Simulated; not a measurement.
# BaHg (Pm-3m): test of the smearing width

How much does the smearing width move the energy of BaHg (Pm-3m)? Wanted for BaHg (Pm-3m): a test of the smearing width.

Computed with an electronic-structure code through its Python package. Level of theory: DFT LDA, plane waves, PAW.

## 1. The system

The structure is cubic, space group Pm-3m (No. 221). Conventional cell: a = 4.179 Å, b = 4.179 Å, c = 4.179 Å, α = 90.00°, β = 90.00°, γ = 90.00°. Ba (site symmetry m-3m) is surrounded by 8 Hg at 3.62 Å. Hg (site symmetry m-3m) has 8 Ba at 3.62 Å as nearest neighbours.

The script reads bahg.cif:

```cif
data_BaHg
_cell_length_a 4.178760
_cell_length_b 4.178760
_cell_length_c 4.178760
_cell_angle_alpha 90.00000
_cell_angle_beta 90.00000
_cell_angle_gamma 90.00000
_symmetry_space_group_name_H-M 'P 1'
_symmetry_Int_Tables_number 1
loop_
_symmetry_equiv_pos_as_xyz
'x, y, z'
loop_
_atom_site_label
_atom_site_type_symbol
_atom_site_fract_x
_atom_site_fract_y
_atom_site_fract_z
Ba1 Ba    0.000000    0.000000    0.000000
Hg2 Hg    0.500000    0.500000    0.500000
```

## 2. Script

The input, bahg.py:

```python
# -*- coding: utf-8 -*-
"""Smearing width test for BaHg."""

import argparse
import csv

import dft
from ase.io import read

parser = argparse.ArgumentParser(description="Smearing width test for BaHg.")
parser.add_argument("--ecut", type=float, required=True, help="plane-wave cutoff (eV)")
parser.add_argument("--k-density", type=float, default=1.9, help="k-point sampling")
parser.add_argument("--tolerance", type=float, required=True, help="SCF tolerance (eV)")
parser.add_argument("--max-iterations", type=int, default=100, help="most SCF iterations")
args = parser.parse_args()

atoms = read("bahg.cif")
crystal = dft.Crystal.from_ase(atoms)

model = crystal.calculation()
model = model.functional(dft.Functional.LDA).basis(args.ecut)
model = model.accuracy("low").kpoints(density=args.k_density)
model = model.scf(tolerance=args.tolerance, max_iterations=args.max_iterations, algorithm="density_mixing")
model = model.stress()

rows = []
for value in [0.3, 0.2, 0.1, 0.05]:
    rep = model.occupations("fermi_dirac", width=value).run().report
    rows.append((value, rep["free_energy_ev"] / len(rep["lattice"]["sites"]), rep["n_iterations"], sum(rep["stress_gpa"][i][i] for i in range(3)) / 3, rep["n_kpoints"]))

with open("smear.csv", "w", newline="") as handle:
    writer = csv.writer(handle)
    writer.writerow(["width (eV)", "F/atom (eV)", "iterations", "P (GPa)", "k-points"])
    writer.writerows([round(v, 5) if isinstance(v, float) else v for v in row] for row in rows)

# differences from the last row
for row in rows[:-1]:
    shift = 1000 * (row[1] - rows[-1][1])
    print(f"{row[0]}: {shift:+.2f} meV/atom" + ("  (within 2 meV)" if abs(shift) < 2 else ""))
```

## 3. The input behind the calls

The package turns the script's settings into the engine's input (first run):

```yaml
crystal:
  lattice:
    - [4.17876, 0.0, 0.0]
    - [0.0, 4.17876, 0.0]
    - [0.0, 0.0, 4.17876]
  atoms:
    - { symbol: Ba, position: [0.0, 0.0, 0.0] }
    - { symbol: Hg, position: [0.5, 0.5, 0.5] }
accuracy: low
basis:
  ecutwfc: 630.0
kpoints:
  mp_grid:
    kspacing: 0.5263157894736842
hamiltonian:
  xc: lda
scf:
  max_iter: 100
  algorithm: density_mixing
  convergence:
    dr2_threshold: 1.0e-08
  occupations:
    method: fermi_dirac
    width: 0.3
output:
  stress: true
```

## 4. Launch

Run with:

```sh
$ python bahg.py --ecut 630.0 --tolerance 1e-08
```

What it wrote:

```text
DeckWarning: output.stress: scf.convergence.dr2_threshold = 1e-8 eV is looser than the 2e-10 eV advised for a printed stress (1e-10 eV for each atom of the cell: 2). What an SCF threshold leaves in a stress goes as its square root, and in the free energy as the threshold itself, and one threshold admits the most on a small cell: of the crystals measured, under no hybrid functional and no lock of [...]
0.3: -161.03 meV/atom
0.2: -87.92 meV/atom
0.1: -28.01 meV/atom
```

(Warnings from the package without file and line, shortened.)

Run time: 4.5 s. Hardware: 1 thread of AMD EPYC 7R43 (Zen 3), shared host; peak memory 0.47 GiB.

smear.csv, as written:

```csv
width (eV),F/atom (eV),iterations,P (GPa),k-points
0.3,-9651.6748,7,-2.94584,4
0.2,-9651.60169,7,-3.1482,4
0.1,-9651.54178,7,-3.09858,4
0.05,-9651.51377,7,-2.95124,4
```

## 5. What changed from run to run

The engine's inputs for the other runs:

Run 2, against run 1:

```diff
@@ -24 +24 @@
-    width: 0.3
+    width: 0.2
```

Run 3, against run 1:

```diff
@@ -24 +24 @@
-    width: 0.3
+    width: 0.1
```

Run 4, against run 1:

```diff
@@ -24 +24 @@
-    width: 0.3
+    width: 0.05
```

## 6. What each run gave

The 4 runs, in the order started:

| run | width (eV) | energy from run 4 (meV/atom) | the same at zero width (meV/atom) | pressure (GPa) | SCF cycles | CPU time (s) |
| --- | --- | --- | --- | --- | --- | --- |
| 1 | 0.3 | -161.03 | -49.33 | -2.95 | 7 | 0.8 |
| 2 | 0.2 | -87.92 | -37.09 | -3.15 | 7 | 0.68 |
| 3 | 0.1 | -28.01 | -12.84 | -3.10 | 7 | 0.6 |
| 4 | 0.05 | 0.00 | 0.00 | -2.95 | 7 | 0.59 |

Energies are free energies F = E - TS of the smeared occupations. 

## 7. What came out

| quantity | value |
| --- | --- |
| runs compared | 4 |
| last run but one, from the last | -28.01 meV/atom |
| within 5 meV/atom of the last run from | no earlier run |

In words: Going from 0.05 to 0.3 eV changes F by -161.0 meV an atom. Caveats:
- For a metal this mesh is far too coarse, so the numbers only illustrate the procedure.
- A Fermi-Dirac width this large means warm electrons, whose thermal share enters the free energy.
- The narrowest width needs the finest mesh, so the last row is no converged reference.
- Spin-orbit coupling, which matters for elements this heavy, is left out.
- The structure comes from a database of computed cells and needn't be a stable or known phase.
